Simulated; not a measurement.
# TaC+ (singlet): one geometry, many settings, part 2 of 2

Gaussian basis; the settings change from run to run.

## (6) CCSD on UHF/def2-SVPD

Contents of in.yaml:

```yaml
crystal:
  periodic: [false, false, false]
  atoms:
    - {symbol: Ta, position_ang: [0.000000, 0.000000, 0.000000]}
    - {symbol: C, position_ang: [0.000000, 0.000000, 1.745600]}
basis:
  gaussian: {orbitals: def2-SVPD}
total_charge: 1
magnetization: {spin_polarized: true, initial_magnetization: 0}
correlation: {method: ccsd, electrons: valence}
accuracy: high
```

Launch:

```
$ dft run in.yaml --threads 1 --pin off --events-out ev --progress --plain --max-ram 2393MiB
```

The program printed:

```text
Functional definition: HF
  name "HF"
  cite "Fock, Z. Phys. 61, 126 (1930) doi:10.1007/BF01340294"
  parent pbe
  exchange = exact_x
  correlation = 0
1033 factors; integrals over basis functions are off by at most 3.3e-9 eV
mean field evaluation 1: about -2523.6424 eV, gradient 6.9e1 eV
mean field evaluation 2: about -2523.7797 eV, gradient 6.9e1 eV
mean field evaluation 4: about -2547.5162 eV, gradient 1.6e1 eV
mean field evaluation 8: about -2549.2951 eV, gradient 3.9e-1 eV
mean field evaluation 16: about -2549.3663 eV, gradient 8.0e-3 eV
mean field evaluation 32: about -2550.8249 eV, gradient 1.4e0 eV
mean field evaluation 64: about -2551.0075 eV, gradient 2.2e-1 eV
mean field evaluation 96: about -2549.8041 eV, gradient 1.7e-1 eV
mean field evaluation 128: about -2549.8527 eV, gradient 6.1e-1 eV
mean field evaluation 160: about -2550.8569 eV, gradient 4.2e-1 eV
mean field evaluation 192: about -2550.9661 eV, gradient 7.9e-2 eV
mean field evaluation 224: about -2551.0101 eV, gradient 1.1e-1 eV
mean field evaluation 256: about -2550.9571 eV, gradient 6.0e-5 eV
mean field evaluation 288: about -2544.6111 eV, gradient 2.1e1 eV
mean field evaluation 320: about -2464.6300 eV, gradient 1.1e2 eV
mean field evaluation 352: about -2549.0330 eV, gradient 2.8e0 eV
mean field evaluation 384: about -2550.9494 eV, gradient 2.6e-8 eV
mean field evaluation 416: about -2544.3206 eV, gradient 2.4e1 eV
mean field evaluation 448: about -2550.9571 eV, gradient 2.1e-8 eV
mean field evaluation 480: about -2548.1232 eV, gradient 1.6e1 eV
mean field evaluation 512: about -2550.9571 eV, gradient 3.4e-4 eV
mean field evaluation 544: about -2549.9721 eV, gradient 8.6e-7 eV
mean field evaluation 576: about -2550.9587 eV, gradient 5.4e-1 eV
mean field evaluation 608: about -2550.9663 eV, gradient 4.9e-3 eV
mean field evaluation 640: about -2549.9717 eV, gradient 7.7e-2 eV
mean field evaluation 672: about -2551.0201 eV, gradient 8.6e-2 eV
mean field evaluation 704: about -2549.0930 eV, gradient 6.0e0 eV
mean field evaluation 736: about -2551.0105 eV, gradient 1.2e0 eV
mean field evaluation 768: about -2545.5618 eV, gradient 2.6e1 eV
mean field evaluation 800: about -2550.7701 eV, gradient 1.9e0 eV
mean field evaluation 832: about -2544.7410 eV, gradient 2.0e1 eV
mean field evaluation 864: about -2549.1716 eV, gradient 1.3e0 eV
mean field evaluation 896: about -2549.2516 eV, gradient 1.0e0 eV
mean field evaluation 928: about -2549.2657 eV, gradient 3.1e-1 eV
mean field evaluation 960: about -2549.2809 eV, gradient 1.8e-1 eV
mean field evaluation 992: about -2549.2716 eV, gradient 2.2e-1 eV
mean field evaluation 1024: about -2549.3839 eV, gradient 1.9e0 eV
mean field evaluation 1056: about -2550.8944 eV, gradient 5.8e-2 eV
mean field evaluation 1088: about -2550.8836 eV, gradient 3.0e-1 eV
mean field evaluation 1120: about -2550.8837 eV, gradient 1.2e-1 eV
mean field evaluation 1152: about -2550.9003 eV, gradient 1.4e-1 eV
mean field evaluation 1184: about -2550.9664 eV, gradient 1.9e-1 eV
mean field evaluation 1216: about -2550.9352 eV, gradient 1.6e0 eV
mean field evaluation 1248: about -2550.8374 eV, gradient 8.7e-1 eV
mean field evaluation 1280: about -2550.9479 eV, gradient 2.9e-2 eV
mean field evaluation 1312: about -2550.5849 eV, gradient 1.5e0 eV
mean field evaluation 1344: about -2550.8838 eV, gradient 1.7e-4 eV
mean field evaluation 1376: about -2549.2550 eV, gradient 2.2e-1 eV
mean field evaluation 1408: about -2549.3604 eV, gradient 1.4e-2 eV
mean field evaluation 1440: about -2549.2321 eV, gradient 1.6e-1 eV
mean field evaluation 1472: about -2549.2184 eV, gradient 8.2e-1 eV
mean field evaluation 1504: about -2548.9863 eV, gradient 2.3e0 eV
mean field evaluation 1536: about -2549.0604 eV, gradient 1.2e0 eV
mean field evaluation 1568: about -2549.2664 eV, gradient 1.0e-1 eV
mean field evaluation 1600: about -2548.1169 eV, gradient 1.7e-2 eV
mean field evaluation 1632: about -2549.9706 eV, gradient 1.2e-1 eV
mean field evaluation 1664: about -2549.1686 eV, gradient 2.5e0 eV
mean field evaluation 1696: about -2547.2601 eV, gradient 1.1e1 eV
mean field evaluation 1728: about -2548.9624 eV, gradient 4.7e0 eV
mean field evaluation 1760: about -2547.6121 eV, gradient 3.3e0 eV
mean field evaluation 1792: about -2545.5618 eV, gradient 2.6e1 eV
mean field evaluation 1824: about -2548.1902 eV, gradient 1.8e0 eV
mean field evaluation 1856: about -2548.3973 eV, gradient 3.2e-1 eV
mean field evaluation 1888: about -2548.5686 eV, gradient 4.3e-1 eV
mean field evaluation 1920: about -2547.2929 eV, gradient 5.7e0 eV
mean field evaluation 1952: about -2547.3248 eV, gradient 5.7e0 eV
mean field evaluation 1984: about -2548.0209 eV, gradient 6.8e-2 eV
mean field evaluation 2016: about -2548.0267 eV, gradient 1.6e-1 eV
mean field evaluation 2048: about -2546.3820 eV, gradient 8.5e0 eV
mean field evaluation 2080: about -2548.0231 eV, gradient 1.2e-1 eV
mean field evaluation 2112: about -2542.5810 eV, gradient 2.6e1 eV
mean field evaluation 2144: about -2547.3836 eV, gradient 1.1e1 eV
mean field evaluation 2176: about -2546.3619 eV, gradient 1.8e1 eV
mean field evaluation 2208: about -2547.4926 eV, gradient 1.0e1 eV
mean field evaluation 2240: about -2547.2904 eV, gradient 1.2e1 eV
mean field evaluation 2272: about -2547.4418 eV, gradient 1.1e1 eV
mean field evaluation 2304: about -2544.3900 eV, gradient 1.9e1 eV
mean field evaluation 2336: about -2547.4850 eV, gradient 1.3e1 eV
mean field evaluation 2368: about -2547.0987 eV, gradient 1.4e1 eV
mean field evaluation 2400: about -2548.1496 eV, gradient 3.4e-8 eV
mean field evaluation 2432: about -2550.7834 eV, gradient 5.2e-1 eV
mean field -2551.02285986 eV, -93.7483609544 hartree, gradient 2.3e-8 eV, S^2 2.051253; 49 other end points of the search recorded, 0 dependent functions left out
determinant -2551.02285986 eV, -93.7483609544 hartree, with singles and doubles -2559.72844669 eV, -94.0682853694 hartree
determinant -2550.95707477 eV, -93.7459433972 hartree, with singles and doubles -2559.90551771 eV, -94.0747926094 hartree
determinant -2550.94942089 eV, -93.7456621222 hartree, with singles and doubles -2559.42994986 eV, -94.0573158136 hartree
determinant -2550.88381065 eV, -93.7432509902 hartree, with singles and doubles -2558.79176677 eV, -94.0338630176 hartree
determinant -2550.84434192 eV, -93.7418005411 hartree, with singles and doubles -2558.77618162 eV, -94.0332902738 hartree
determinant -2549.97213289 eV, -93.7097474506 hartree, with singles and doubles -2558.54336374 eV, -94.0247343746 hartree
determinant -2549.97102809 eV, -93.7097068497 hartree, with singles and doubles -2558.53968545 eV, -94.0245992000 hartree
determinant -2549.80590471 eV, -93.7036386774 hartree, with singles and doubles -2556.89731073 eV, -93.9642430421 hartree
determinant -2549.37561619 eV, -93.6878258661 hartree, with singles and doubles -2557.86091023 eV, -93.9996546707 hartree
determinant -2549.36044872 eV, -93.6872684718 hartree, with singles and doubles -2557.84072967 eV, -93.9989130488 hartree
determinant -2549.25335873 eV, -93.6833329875 hartree, with singles and doubles -2558.56920330 eV, -94.0256839608 hartree
determinant -2549.21679447 eV, -93.6819892755 hartree, with singles and doubles -2558.97074159 eV, -94.0404402207 hartree
determinant -2548.62057142 eV, -93.6600784827 hartree, with singles and doubles -2556.57310705 eV, -93.9523287765 hartree
determinant -2548.14959338 eV, -93.6427703587 hartree, with singles and doubles -2556.67849788 eV, -93.9562018183 hartree
determinant -2548.11690962 eV, -93.6415692527 hartree, with singles and doubles -2557.21022646 eV, -93.9757424829 hartree
determinant -2548.00617927 eV, -93.6374999875 hartree, with singles and doubles -2556.05643089 eV, -93.9333412779 hartree
determinant -2547.59656861 eV, -93.6224470734 hartree, with singles and doubles -2555.19447542 eV, -93.9016649987 hartree
determinant -2551.02285986 eV, -93.7483609544 hartree, with singles and doubles -2559.90180289 eV, -94.0746560925 hartree
determinant -2550.95707477 eV, -93.7459433972 hartree, with singles and doubles -2559.93922836 eV, -94.0760314532 hartree
determinant -2550.94942089 eV, -93.7456621222 hartree, with singles and doubles -2559.44834154 eV, -94.0579916952 hartree
mean field evaluation 2464: about -2550.9571 eV, gradient 6.0e-5 eV
1 core orbitals not correlated: weight in the atoms' cores, before any rotation towards them, 1.000 or more for the frozen orbitals, at most 0.000 for the correlated occupied ones
reference -2550.95707476 eV, -93.7459433964 hartree; 8, 8 occupied and 46, 46 virtual orbitals, 1033 factors
second order -8.04415899 eV of doubles, -0.00000000 eV of singles
cycle   1  -8.98215122 eV  change    2.4e-6 eV  update   1.5e-4
cycle   2  -8.98215289 eV  change   -1.7e-6 eV  update   2.9e-5
cycle   3  -8.98215410 eV  change   -1.2e-6 eV  update   2.7e-5
cycle   4  -8.98215691 eV  change   -2.8e-6 eV  update   2.3e-5
cycle   5  -8.98215749 eV  change   -5.8e-7 eV  update   1.9e-5
cycle   6  -8.98215819 eV  change   -7.0e-7 eV  update   1.4e-5
cycle   7  -8.98215458 eV  change    3.6e-6 eV  update   8.7e-6
cycle   8  -8.98215296 eV  change    1.6e-6 eV  update   5.7e-6
cycle   9  -8.98215084 eV  change    2.1e-6 eV  update   3.4e-6
cycle  10  -8.98215113 eV  change   -2.9e-7 eV  update   1.9e-6
cycle  11  -8.98215125 eV  change   -1.2e-7 eV  update   9.9e-7
cycle  12  -8.98215178 eV  change   -5.4e-7 eV  update   6.2e-7
cycle  13  -8.98215219 eV  change   -4.0e-7 eV  update   4.1e-7
cycle  14  -8.98215240 eV  change   -2.1e-7 eV  update   2.9e-7
cycle  15  -8.98215267 eV  change   -2.7e-7 eV  update   2.0e-7
cycle  16  -8.98215267 eV  change   -3.3e-9 eV  update   1.3e-7
cycle  17  -8.98215272 eV  change   -4.8e-8 eV  update   9.9e-8
cycle  18  -8.98215274 eV  change   -1.7e-8 eV  update   7.8e-8
cycle  19  -8.98215253 eV  change    2.1e-7 eV  update   1.3e-7
cycle  20  -8.98215257 eV  change   -3.8e-8 eV  update   7.2e-8
cycle  21  -8.98215250 eV  change    6.8e-8 eV  update   5.1e-8
cycle  22  -8.98215250 eV  change   -2.5e-9 eV  update   3.9e-8
cycle  23  -8.98215249 eV  change    1.1e-8 eV  update   2.5e-8
cycle  24  -8.98215251 eV  change   -1.3e-8 eV  update   1.6e-8
cycle  25  -8.98215253 eV  change   -1.9e-8 eV  update   1.0e-8
cycle  26  -8.98215254 eV  change   -1.1e-8 eV  update   6.5e-9
cycle  27  -8.98215255 eV  change   -9.1e-9 eV  update   4.3e-9
cycle  28  -8.98215255 eV  change   -2.7e-9 eV  update   3.2e-9
cycle  29  -8.98215255 eV  change   -1.7e-9 eV  update   2.6e-9
cycle  30  -8.98215255 eV  change  -2.2e-10 eV  update   2.1e-9
cycle  31  -8.98215255 eV  change    1.9e-9 eV  update   1.5e-9
cycle  32  -8.98215255 eV  change   1.8e-10 eV  update  9.8e-10
WARN: the results are in doubt because among natural orbitals full CI differs from the method by -0.122 eV
Total energy: -2559.93922730 eV, -94.0760314142 hartree
In doubt: among natural orbitals full CI differs from the method by -0.122 eV
```

It took 88 s on 1 thread of Arm Neoverse V1, shared host; peak memory 0.3 GiB.

From the report: ⟨S²⟩ of the determinant 1.718 (pure singlet: 0.00); correlation -8.9822 eV; T1 0.082; largest double amplitude 0.07. The determinant is far from a pure spin state, so its energy mixes those of several spin states (harmless only where they are near-degenerate, as at dissociation). The program marks this result as in doubt; its last lines say why.

## (7) All runs side by side

 † marks a result that the program doubts.

```tsv
level	correlated	functions	energy (eV)	time
CCSDT on UHF/def2-SVP †	outside noble gas	46	-2556.8172	22 s
MP2 on UHF/def2-SVP (beside a point charge)	outside noble gas	46	-2552.0947	4.9 s
CCSD on RHF/def2-SVP †	valence	46	-2559.3513	4.2 s
MP2 on UHF/def2-SVP	outside noble gas	46	-2554.8929	4.2 s
CCSD on UHF/def2-SVPD †	valence	55	-2559.9392	88 s
```

## (8) Outcome

This closing draws on all 2 parts.

| quantity | value |
| --- | --- |
| runs | 5 |
| quickest | CCSD on RHF/def2-SVP †, 4.2 s |
| slowest | CCSD on UHF/def2-SVPD †, 88 s |

Total energies in different bases, with other cores or another treatment of relativity can't be set against each other. CCSD on UHF/def2-SVPD † took 21 times as long as CCSD on RHF/def2-SVP †; the jobs differ in more than the method.
